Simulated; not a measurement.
# The bromine atom (doublet): density functionals in def2-QZVPP

What do functionals of several rungs give for the bromine atom (doublet)?

Program: an electronic-structure code, Gaussian basis. Level of theory: def2-QZVPP, all electrons in the functionals, frozen cores in the correlation of double hybrids and RPA. These are calculated values, not measurements.

Plan: SPW92, PBE, BLYP, revPBE, r2SCAN, B97M-V, PBE0, B3LYP, r2SCANh, r2SCAN0, BHLYP, CAM-B3LYP, wB97X-V, wB97M-V, HSE06, B2PLYP, PBE-QIDH.

## 1. The atom

A free atom, in its lowest state of this spin that the program finds. No spin-orbit coupling is included. The filled d shell of Br may be among the frozen orbitals whatever the setting's name suggests; the logs give the count.

1 atom, charge 0, spin multiplicity 2.

No dispersion term is added; B97M-V, wB97X-V, wB97M-V hold VV10 nonlocal correlation. B3LYP takes the VWN-RPA correlation. HSE06 is the plane-wave form.

## 2. SPW92 (unrestricted)

File in.yaml:

```yaml
crystal:
  periodic: [false, false, false]
  atoms:
    - {symbol: Br, position_ang: [0.000000, 0.000000, 0.000000]}
basis:
  gaussian: {orbitals: "def2-QZVPP.json"}
magnetization: {spin_polarized: true, initial_magnetization: 1}
hamiltonian: {xc: {name: SPW92}}
```

The run is started by

```
$ dft run in.yaml --threads 1 --pin off --events-out ev --progress --plain --max-ram 2611MiB
```

Output:

```text
Functional definition: SPW92
  name "SPW92"
  cite "Dirac, Proc. Camb. Phil. Soc. 26, 376 (1930) doi:10.1017/S0305004100016108"
  cite "Slater, Phys. Rev. 81, 385 (1951) doi:10.1103/PhysRev.81.385"
  cite "Perdew & Wang, Phys. Rev. B 45, 13244 (1992) doi:10.1103/PhysRevB.45.13244"
  exchange = slater_x
  correlation = pw_c
473 factors; their error is unknown
mean field evaluation 1: about -69949.3296 eV, gradient 1.0e1 eV
mean field evaluation 2: about -69949.1698 eV, gradient 1.1e1 eV
mean field evaluation 4: about -69949.4070 eV, gradient 4.2e0 eV
mean field evaluation 8: about -69949.3771 eV, gradient 4.9e0 eV
mean field evaluation 16: about -69949.4734 eV, gradient 6.7e-6 eV
mean field evaluation 32: about -69949.2693 eV, gradient 7.1e0 eV
mean field -69949.47340539 eV, -2570.5957341920 hartree, gradient 6.8e-6 eV, S^2 0.751228; 3 other end points of the search recorded, 0 dependent functions left out
reference -69949.47342594 eV, -2570.5957349473 hartree; 18, 17 occupied and 71, 72 virtual orbitals, 473 factors
Total energy: -69949.47342594 eV, -2570.5957349473 hartree
```

Wall time 1.7 s (1 thread of Intel Xeon, shared host).

From the report: ⟨S²⟩ of the determinant 0.751 (pure doublet: 0.75).

## 3. PBE (unrestricted)

in.yaml: that of step 2 with these lines changed.

```diff
@@ -7,2 +7,3 @@
 magnetization: {spin_polarized: true, initial_magnetization: 1}
-hamiltonian: {xc: {name: SPW92}}
+hamiltonian: {xc: {name: PBE}}
+output: {orbitals: {seedname: orbitals}}
```

Same command.

Output:

```text
Functional definition: PBE
  name "PBE"
  cite "Perdew, Burke & Ernzerhof, Phys. Rev. Lett. 77, 3865 (1996) doi:10.1103/PhysRevLett.77.3865"
  parent pbe
  parameter kappa = 0.804
  parameter beta = 0.06672455060314922
  exchange = pbe_x(kappa = kappa, mu = beta*pi^2/3)
  correlation = pbe_c(beta = beta)
473 factors; their error is unknown
mean field evaluation 1: about -70035.8926 eV, gradient 7.8e0 eV
mean field evaluation 2: about -70035.7150 eV, gradient 9.3e0 eV
mean field evaluation 4: about -70035.9986 eV, gradient 2.3e0 eV
mean field evaluation 8: about -70036.0171 eV, gradient 9.4e-2 eV
mean field evaluation 16: about -70035.7441 eV, gradient 7.6e0 eV
mean field evaluation 32: about -70036.0171 eV, gradient 1.5e-2 eV
mean field -70036.01711365 eV, -2573.7761568092 hartree, gradient 2.3e-6 eV, S^2 0.752541; 2 other end points of the search recorded, 0 dependent functions left out
reference -70036.01713590 eV, -2573.7761576271 hartree; 18, 17 occupied and 71, 72 virtual orbitals, 473 factors
Total energy: -70036.01713590 eV, -2573.7761576271 hartree
```

Run time: 2.3 s. Hardware: 1 thread of Intel Xeon, shared host.

From the report: ⟨S²⟩ of the determinant 0.753 (pure doublet: 0.75).

## 4. BLYP (unrestricted)

in.yaml: that of step 3 with these lines changed.

```diff
@@ -7,3 +7,2 @@
 magnetization: {spin_polarized: true, initial_magnetization: 1}
-hamiltonian: {xc: {name: PBE}}
-output: {orbitals: {seedname: orbitals}}
+hamiltonian: {xc: {name: BLYP}}
```

Launched as before.

Output:

```text
Functional definition: BLYP
  name "BLYP"
  cite "Becke, Phys. Rev. A 38, 3098 (1988) doi:10.1103/PhysRevA.38.3098"
  cite "Lee, Yang & Parr, Phys. Rev. B 37, 785 (1988) doi:10.1103/PhysRevB.37.785"
  parameter beta = 0.0042
  parameter a = 0.04918
  parameter b = 0.132
  parameter c = 0.2533
  parameter d = 0.349
  exchange = b88_x(beta = beta)
  correlation = lyp_c(a = a, b = b, c = c, d = d)
473 factors; their error is unknown
mean field evaluation 1: about -70047.2985 eV, gradient 8.1e0 eV
mean field evaluation 2: about -70047.1343 eV, gradient 9.3e0 eV
mean field evaluation 4: about -70047.4053 eV, gradient 2.3e0 eV
mean field evaluation 8: about -70047.4217 eV, gradient 9.1e-2 eV
mean field evaluation 16: about -70047.1746 eV, gradient 7.3e0 eV
mean field evaluation 32: about -70047.4219 eV, gradient 2.8e-4 eV
mean field -70047.42168061 eV, -2574.1952669148 hartree, gradient 2.8e-6 eV, S^2 0.751908; 2 other end points of the search recorded, 0 dependent functions left out
reference -70047.42188048 eV, -2574.1952742599 hartree; 18, 17 occupied and 71, 72 virtual orbitals, 473 factors
Total energy: -70047.42188048 eV, -2574.1952742599 hartree
```

Run time: 2.2 s. Hardware: 1 thread of Intel Xeon, shared host.

From the report: ⟨S²⟩ of the determinant 0.752 (pure doublet: 0.75).

## 5. revPBE (unrestricted)

in.yaml: that of step 4 with these lines changed.

```diff
@@ -7,2 +7,2 @@
 magnetization: {spin_polarized: true, initial_magnetization: 1}
-hamiltonian: {xc: {name: BLYP}}
+hamiltonian: {xc: {name: revPBE}}
```

Same command.

Output:

```text
Functional definition: revPBE
  name "revPBE"
  cite "Zhang & Yang, Phys. Rev. Lett. 80, 890 (1998) doi:10.1103/PhysRevLett.80.890"
  cite "Perdew, Burke & Ernzerhof, Phys. Rev. Lett. 77, 3865 (1996) doi:10.1103/PhysRevLett.77.3865"
  parameter kappa = 1.245
  parameter beta = 0.06672455060314922
  exchange = pbe_x(kappa = kappa, mu = beta*pi^2/3)
  correlation = pbe_c(beta = beta)
473 factors; their error is unknown
mean field evaluation 1: about -70040.4995 eV, gradient 7.4e0 eV
mean field evaluation 2: about -70040.6111 eV, gradient 4.2e0 eV
mean field evaluation 4: about -70040.6290 eV, gradient 2.2e-1 eV
mean field evaluation 8: about -70040.6218 eV, gradient 2.8e-4 eV
mean field evaluation 16: about -70040.6218 eV, gradient 1.6e-2 eV
mean field evaluation 32: about -70040.6218 eV, gradient 1.9e-5 eV
mean field -70040.62177644 eV, -2573.9453750456 hartree, gradient 1.9e-5 eV, S^2 0.752934; 2 other end points of the search recorded, 0 dependent functions left out
reference -70040.62180410 eV, -2573.9453760621 hartree; 18, 17 occupied and 71, 72 virtual orbitals, 473 factors
Total energy: -70040.62180410 eV, -2573.9453760621 hartree
```

Wall time 2.2 s (1 thread of Intel Xeon, shared host).

From the report: ⟨S²⟩ of the determinant 0.753 (pure doublet: 0.75).

## 6. r2SCAN (unrestricted)

in.yaml: that of step 5 with these lines changed.

```diff
@@ -7,2 +7,2 @@
 magnetization: {spin_polarized: true, initial_magnetization: 1}
-hamiltonian: {xc: {name: revPBE}}
+hamiltonian: {xc: {name: r2SCAN}}
```

Launched as before.

Output:

```text
Functional definition: r2SCAN
  name "r2SCAN"
  cite "Furness, Kaplan, Ning, Perdew & Sun, J. Phys. Chem. Lett. 11, 8208 (2020) doi:10.1021/acs.jpclett.0c02405"
  cite "Furness, Kaplan, Ning, Perdew & Sun, J. Phys. Chem. Lett. 11, 9248 (2020) doi:10.1021/acs.jpclett.0c03077"
  parent r2scan
  parameter k0 = 0.174
  parameter k1 = 0.065
  parameter a1 = 4.9479
  exchange = r2scan_x(k0 = k0, k1 = k1, a1 = a1)
  correlation = r2scan_c
473 factors; their error is unknown
mean field evaluation 1: about -70045.9379 eV, gradient 6.2e0 eV
mean field evaluation 2: about -70046.0620 eV, gradient 2.4e0 eV
mean field evaluation 4: about -70046.0708 eV, gradient 1.8e-1 eV
mean field evaluation 8: about -70046.0619 eV, gradient 6.7e-4 eV
mean field evaluation 16: about -70046.0625 eV, gradient 6.3e-4 eV
mean field evaluation 32: about -70046.0619 eV, gradient 6.5e-5 eV
mean field -70046.06185310 eV, -2574.1452941754 hartree, gradient 7.9e-6 eV, S^2 0.754668; 2 other end points of the search recorded, 0 dependent functions left out
reference -70046.06186139 eV, -2574.1452944802 hartree; 18, 17 occupied and 71, 72 virtual orbitals, 473 factors
Total energy: -70046.06186139 eV, -2574.1452944802 hartree
```

Run time: 5.5 s. Hardware: 1 thread of Intel Xeon, shared host.

From the report: ⟨S²⟩ of the determinant 0.755 (pure doublet: 0.75).

## 7. B97M-V (unrestricted)

in.yaml: that of step 6 with these lines changed.

```diff
@@ -7,2 +7,2 @@
 magnetization: {spin_polarized: true, initial_magnetization: 1}
-hamiltonian: {xc: {name: r2SCAN}}
+hamiltonian: {xc: {name: B97M-V}}
```

Launched as before.

Output:

```text
Functional definition: B97M-V
  name "B97M-V"
  cite "Mardirossian & Head-Gordon, J. Chem. Phys. 142, 074111 (2015) doi:10.1063/1.4907719"
  cite "Becke, J. Chem. Phys. 107, 8554 (1997) doi:10.1063/1.475007"
  cite "Vydrov & Van Voorhis, J. Chem. Phys. 133, 244103 (2010) doi:10.1063/1.3521275"
  # Of w^i u^j: cxij and so on, Table III.
  parameter cx00 = 1.000
  parameter cx01 = 1.308
  parameter cx02 = 1.901
  parameter cx10 = 0.416
  parameter cx11 = 3.070
  parameter css00 = 1.000
  parameter css02 = -1.855
  parameter css10 = -5.668
  parameter css32 = -20.497
  parameter css42 = -20.364
  parameter cos00 = 1.000
  parameter cos01 = 1.573
  parameter cos03 = -6.298
  parameter cos10 = 2.535
  parameter cos32 = -6.427
  parameter b = 6.0
  parameter c = 0.01
  gx(w, u) = cx00 + cx01*u + cx02*u^2 + (cx10 + cx11*u)*w
  gss(w, u) = css00 + css02*u^2 + css10*w + (css32*w^3 + css42*w^4)*u^2
  gos(w, u) = cos00 + cos01*u + cos03*u^3 + cos10*w + cos32*w^3*u^2
  exchange = spin_sum(e_x_unif_s*gx(b97_w, b97_u_x))
  correlation = spin_sum(e_c_pw_mod_same_spin*gss(b97_w, b97_u_same))
      + integral(e_c_pw_mod_opposite_spin*gos(b97_w_opposite, b97_u_opposite)) + vv10(b, c)
473 factors; their error is unknown
mean field evaluation 1: about -70033.7777 eV, gradient 5.1e0 eV
mean field evaluation 2: about -70033.8802 eV, gradient 1.2e0 eV
mean field evaluation 4: about -70033.8865 eV, gradient 3.5e-1 eV
mean field evaluation 8: about -70033.8791 eV, gradient 4.6e-4 eV
mean field evaluation 16: about -70033.8796 eV, gradient 6.0e-4 eV
mean field evaluation 32: about -70033.8791 eV, gradient 6.1e-5 eV
mean field -70033.87905499 eV, -2573.6975846027 hartree, gradient 4.0e-6 eV, S^2 0.754446; 2 other end points of the search recorded, 0 dependent functions left out
reference -70033.87908775 eV, -2573.6975858066 hartree; 18, 17 occupied and 71, 72 virtual orbitals, 473 factors
Total energy: -70033.87908775 eV, -2573.6975858066 hartree
```

It took 5.5 s on 1 thread of Intel Xeon, shared host.

From the report: ⟨S²⟩ of the determinant 0.754 (pure doublet: 0.75).

## 8. PBE0 (unrestricted)

in.yaml: that of step 7 with these lines changed.

```diff
@@ -7,2 +7,3 @@
 magnetization: {spin_polarized: true, initial_magnetization: 1}
-hamiltonian: {xc: {name: B97M-V}}
+hamiltonian: {xc: {name: PBE0}}
+output: {orbitals: {seedname: orbitals}}
```

Launched as before.

Output:

```text
Functional definition: PBE0
  name "PBE0"
  cite "Adamo & Barone, J. Chem. Phys. 110, 6158 (1999) doi:10.1063/1.478522"
  cite "Perdew, Burke & Ernzerhof, Phys. Rev. Lett. 77, 3865 (1996) doi:10.1103/PhysRevLett.77.3865"
  parent pbe
  parameter a = 0.25
  parameter kappa = 0.804
  parameter beta = 0.06672455060314922
  exchange = (1 - a)*pbe_x(kappa = kappa, mu = beta*pi^2/3) + a*exact_x
  correlation = pbe_c(beta = beta)
551 factors; their error is unknown
mean field evaluation 1: about -70038.1331 eV, gradient 5.8e0 eV
mean field evaluation 2: about -70038.2351 eV, gradient 2.2e0 eV
mean field evaluation 4: about -70038.2414 eV, gradient 1.8e-1 eV
mean field evaluation 8: about -70038.4221 eV, gradient 7.0e-4 eV
mean field -70038.42208467 eV, -2573.8645378639 hartree, gradient 6.2e-6 eV, S^2 0.753582; 0 other end points of the search recorded, 0 dependent functions left out
reference -70038.42210130 eV, -2573.8645384750 hartree; 18, 17 occupied and 71, 72 virtual orbitals, 551 factors
Total energy: -70038.42210130 eV, -2573.8645384750 hartree
```

Wall time 1.4 s (1 thread of Intel Xeon, shared host).

From the report: ⟨S²⟩ of the determinant 0.754 (pure doublet: 0.75).

## 9. B3LYP (unrestricted)

in.yaml: that of step 8 with these lines changed.

```diff
@@ -7,3 +7,2 @@
 magnetization: {spin_polarized: true, initial_magnetization: 1}
-hamiltonian: {xc: {name: PBE0}}
-output: {orbitals: {seedname: orbitals}}
+hamiltonian: {xc: {name: B3LYP}}
```

Same command.

Output:

```text
Functional definition: B3LYP
  name "B3LYP"
  cite "Stephens, Devlin, Chabalowski & Frisch, J. Phys. Chem. 98, 11623 (1994) doi:10.1021/j100096a001"
  cite "Becke, Phys. Rev. A 38, 3098 (1988) doi:10.1103/PhysRevA.38.3098"
  cite "Lee, Yang & Parr, Phys. Rev. B 37, 785 (1988) doi:10.1103/PhysRevB.37.785"
  cite "Vosko, Wilk & Nusair, Can. J. Phys. 58, 1200 (1980) doi:10.1139/p80-159"
  parameter a0 = 0.2
  parameter ax = 0.72
  parameter ac = 0.81
  exchange = (1 - a0 - ax)*slater_x + ax*b88_x + a0*exact_x
  correlation = (1 - ac)*vwn_rpa_c + ac*lyp_c
546 factors; their error is unknown
mean field evaluation 1: about -70047.1666 eV, gradient 6.2e0 eV
mean field evaluation 2: about -70047.2614 eV, gradient 2.8e0 eV
mean field evaluation 4: about -70047.2691 eV, gradient 1.8e-1 eV
mean field evaluation 8: about -70047.4121 eV, gradient 4.1e-4 eV
mean field -70047.41210312 eV, -2574.1949149484 hartree, gradient 4.9e-5 eV, S^2 0.752522; 0 other end points of the search recorded, 0 dependent functions left out
reference -70047.41225077 eV, -2574.1949203744 hartree; 18, 17 occupied and 71, 72 virtual orbitals, 546 factors
Total energy: -70047.41225077 eV, -2574.1949203744 hartree
```

Wall time 1.3 s (1 thread of Intel Xeon, shared host).

From the report: ⟨S²⟩ of the determinant 0.753 (pure doublet: 0.75).

## 10. r2SCANh (unrestricted)

in.yaml: that of step 9 with these lines changed.

```diff
@@ -7,2 +7,2 @@
 magnetization: {spin_polarized: true, initial_magnetization: 1}
-hamiltonian: {xc: {name: B3LYP}}
+hamiltonian: {xc: {name: r2SCANh}}
```

The command is unchanged.

Output:

```text
Functional definition: r2SCANh
  name "r2SCANh"
  cite "Bursch, Neugebauer, Ehlert & Grimme, J. Chem. Phys. 156, 134105 (2022) doi:10.1063/5.0086040"
  cite "Furness, Kaplan, Ning, Perdew & Sun, J. Phys. Chem. Lett. 11, 8208 (2020) doi:10.1021/acs.jpclett.0c02405"
  cite "Furness, Kaplan, Ning, Perdew & Sun, J. Phys. Chem. Lett. 11, 9248 (2020) doi:10.1021/acs.jpclett.0c03077"
  parent r2scan
  parameter a = 0.1
  parameter k0 = 0.174
  parameter k1 = 0.065
  parameter a1 = 4.9479
  exchange = (1 - a)*r2scan_x(k0 = k0, k1 = k1, a1 = a1) + a*exact_x
  correlation = r2scan_c
501 factors; their error is unknown
mean field evaluation 1: about -70045.8671 eV, gradient 5.7e0 eV
mean field evaluation 2: about -70045.9872 eV, gradient 1.8e0 eV
mean field evaluation 4: about -70045.9941 eV, gradient 1.8e-1 eV
mean field evaluation 8: about -70046.0600 eV, gradient 1.1e-3 eV
mean field evaluation 16: about -70046.0606 eV, gradient 7.1e-4 eV
mean field -70046.06002644 eV, -2574.1452270470 hartree, gradient 5.7e-6 eV, S^2 0.754899; 1 other end points of the search recorded, 0 dependent functions left out
reference -70046.06003404 eV, -2574.1452273262 hartree; 18, 17 occupied and 71, 72 virtual orbitals, 501 factors
Total energy: -70046.06003404 eV, -2574.1452273262 hartree
```

It took 4.4 s on 1 thread of Intel Xeon, shared host.

From the report: ⟨S²⟩ of the determinant 0.755 (pure doublet: 0.75).

## 11. r2SCAN0 (unrestricted)

in.yaml: that of step 10 with these lines changed.

```diff
@@ -7,2 +7,2 @@
 magnetization: {spin_polarized: true, initial_magnetization: 1}
-hamiltonian: {xc: {name: r2SCANh}}
+hamiltonian: {xc: {name: r2SCAN0}}
```

The command is unchanged.

Output:

```text
Functional definition: r2SCAN0
  name "r2SCAN0"
  cite "Bursch, Neugebauer, Ehlert & Grimme, J. Chem. Phys. 156, 134105 (2022) doi:10.1063/5.0086040"
  cite "Furness, Kaplan, Ning, Perdew & Sun, J. Phys. Chem. Lett. 11, 8208 (2020) doi:10.1021/acs.jpclett.0c02405"
  cite "Furness, Kaplan, Ning, Perdew & Sun, J. Phys. Chem. Lett. 11, 9248 (2020) doi:10.1021/acs.jpclett.0c03077"
  parent r2scan
  parameter a = 0.25
  parameter k0 = 0.174
  parameter k1 = 0.065
  parameter a1 = 4.9479
  exchange = (1 - a)*r2scan_x(k0 = k0, k1 = k1, a1 = a1) + a*exact_x
  correlation = r2scan_c
551 factors; their error is unknown
mean field evaluation 1: about -70045.7656 eV, gradient 5.3e0 eV
mean field evaluation 2: about -70045.8834 eV, gradient 1.3e0 eV
mean field evaluation 4: about -70045.8898 eV, gradient 1.8e-1 eV
mean field evaluation 8: about -70046.0692 eV, gradient 1.7e-3 eV
mean field -70046.06915340 eV, -2574.1455624565 hartree, gradient 1.1e-5 eV, S^2 0.755258; 0 other end points of the search recorded, 0 dependent functions left out
reference -70046.06915996 eV, -2574.1455626975 hartree; 18, 17 occupied and 71, 72 virtual orbitals, 551 factors
Total energy: -70046.06915996 eV, -2574.1455626975 hartree
```

It took 2.4 s on 1 thread of Intel Xeon, shared host.

From the report: ⟨S²⟩ of the determinant 0.755 (pure doublet: 0.75).

## 12. BHLYP (unrestricted)

in.yaml: that of step 11 with these lines changed.

```diff
@@ -7,2 +7,2 @@
 magnetization: {spin_polarized: true, initial_magnetization: 1}
-hamiltonian: {xc: {name: r2SCAN0}}
+hamiltonian: {xc: {name: BHLYP}}
```

Launched as before.

Output:

```text
Functional definition: BHLYP
  name "BHLYP"
  cite "Becke, J. Chem. Phys. 98, 1372 (1993) doi:10.1063/1.464304"
  cite "Becke, Phys. Rev. A 38, 3098 (1988) doi:10.1103/PhysRevA.38.3098"
  cite "Lee, Yang & Parr, Phys. Rev. B 37, 785 (1988) doi:10.1103/PhysRevB.37.785"
  parameter a = 0.5
  exchange = (1 - a)*b88_x + a*exact_x
  correlation = lyp_c
611 factors; their error is unknown
mean field evaluation 1: about -70045.9668 eV, gradient 4.9e0 eV
mean field evaluation 2: about -70046.0631 eV, gradient 1.4e0 eV
mean field evaluation 4: about -70046.0694 eV, gradient 1.5e-1 eV
mean field evaluation 8: about -70046.4392 eV, gradient 7.9e-4 eV
mean field -70046.43921240 eV, -2574.1591618741 hartree, gradient 4.2e-5 eV, S^2 0.753867; 0 other end points of the search recorded, 0 dependent functions left out
reference -70046.43931180 eV, -2574.1591655269 hartree; 18, 17 occupied and 71, 72 virtual orbitals, 611 factors
Total energy: -70046.43931180 eV, -2574.1591655269 hartree
```

Run time: 1.5 s. Hardware: 1 thread of Intel Xeon, shared host.

From the report: ⟨S²⟩ of the determinant 0.754 (pure doublet: 0.75).

## 13. CAM-B3LYP (unrestricted)

in.yaml: that of step 12 with these lines changed.

```diff
@@ -7,2 +7,2 @@
 magnetization: {spin_polarized: true, initial_magnetization: 1}
-hamiltonian: {xc: {name: BHLYP}}
+hamiltonian: {xc: {name: CAM-B3LYP}}
```

The command is unchanged.

Output:

```text
Functional definition: CAM-B3LYP
  name "CAM-B3LYP"
  cite "Yanai, Tew & Handy, Chem. Phys. Lett. 393, 51 (2004) doi:10.1016/j.cplett.2004.06.011"
  cite "Iikura, Tsuneda, Yanai & Hirao, J. Chem. Phys. 115, 3540 (2001) doi:10.1063/1.1383587"
  cite "Becke, Phys. Rev. A 38, 3098 (1988) doi:10.1103/PhysRevA.38.3098"
  cite "Lee, Yang & Parr, Phys. Rev. B 37, 785 (1988) doi:10.1103/PhysRevB.37.785"
  cite "Vosko, Wilk & Nusair, Can. J. Phys. 58, 1200 (1980) doi:10.1139/p80-159"
  parameter alpha = 0.19
  parameter beta = 0.46
  parameter omega = 0.33/bohr
  parameter ac = 0.81
  # Exact exchange under (alpha + beta erf(omega r))/r, Becke's under what is left of 1/r.
  exchange = (1 - alpha - beta)*b88_x + beta*b88_x_sr(omega) + alpha*exact_x + beta*exact_x_lr(omega)
  correlation = (1 - ac)*vwn5_c + ac*lyp_c
530 factors; their error is unknown
76 factors; integrals over basis functions are off by at most 2.2e-4 eV
mean field evaluation 1: about -70049.8477 eV, gradient 6.2e0 eV
mean field evaluation 2: about -70049.9365 eV, gradient 3.2e0 eV
mean field evaluation 4: about -70049.9453 eV, gradient 1.5e-1 eV
mean field evaluation 8: about -70050.0808 eV, gradient 1.1e-3 eV
mean field -70050.08082101 eV, -2574.2929885218 hartree, gradient 1.3e-5 eV, S^2 0.752689; 0 other end points of the search recorded, 0 dependent functions left out
reference -70050.08089275 eV, -2574.2929911583 hartree; 18, 17 occupied and 71, 72 virtual orbitals, 530 factors
Total energy: -70050.08089275 eV, -2574.2929911583 hartree
```

It took 1.8 s on 1 thread of Intel Xeon, shared host.

From the report: ⟨S²⟩ of the determinant 0.753 (pure doublet: 0.75).

## 14. wB97X-V (unrestricted)

in.yaml: that of step 13 with these lines changed.

```diff
@@ -7,2 +7,2 @@
 magnetization: {spin_polarized: true, initial_magnetization: 1}
-hamiltonian: {xc: {name: CAM-B3LYP}}
+hamiltonian: {xc: {name: wB97X-V}}
```

Launched as before.

Output:

```text
Functional definition: wB97X-V
  name "wB97X-V"
  cite "Mardirossian & Head-Gordon, Phys. Chem. Chem. Phys. 16, 9904 (2014) doi:10.1039/C3CP54374A"
  cite "Becke, J. Chem. Phys. 107, 8554 (1997) doi:10.1063/1.475007"
  cite "Vydrov & Van Voorhis, J. Chem. Phys. 133, 244103 (2010) doi:10.1063/1.3521275"
  parameter omega = 0.3/bohr
  parameter cx = 0.167
  parameter cx1 = 0.603
  parameter cx2 = 1.194
  parameter css0 = 0.556
  parameter css1 = -0.257
  parameter cos0 = 1.219
  parameter cos1 = -1.850
  parameter b = 6.0
  parameter c = 0.01
  exchange = spin_sum(e_x_unif_sr(omega)*poly(b97_u_x, 1 - cx, cx1, cx2)) + cx*exact_x_sr(omega) + exact_x_lr(omega)
  correlation = spin_sum(e_c_pw_same_spin*poly(b97_u_same, css0, css1))
      + integral(e_c_pw_opposite_spin*poly(b97_u_opposite, cos0, cos1)) + vv10(b, c)
520 factors; their error is unknown
51 factors; integrals over basis functions are off by at most 1.2e-4 eV
mean field evaluation 1: about -70039.9146 eV, gradient 5.7e0 eV
mean field evaluation 2: about -70039.9952 eV, gradient 2.8e0 eV
mean field evaluation 4: about -70040.0043 eV, gradient 1.2e-1 eV
mean field evaluation 8: about -70040.1220 eV, gradient 1.4e-3 eV
mean field -70040.12203699 eV, -2573.9270099595 hartree, gradient 4.4e-5 eV, S^2 0.752487; 0 other end points of the search recorded, 0 dependent functions left out
reference -70040.12203615 eV, -2573.9270099287 hartree; 18, 17 occupied and 71, 72 virtual orbitals, 520 factors
Total energy: -70040.12203615 eV, -2573.9270099287 hartree
```

Wall time 2.9 s (1 thread of Intel Xeon, shared host).

From the report: ⟨S²⟩ of the determinant 0.752 (pure doublet: 0.75).

(Continued in part 2 of 2.)
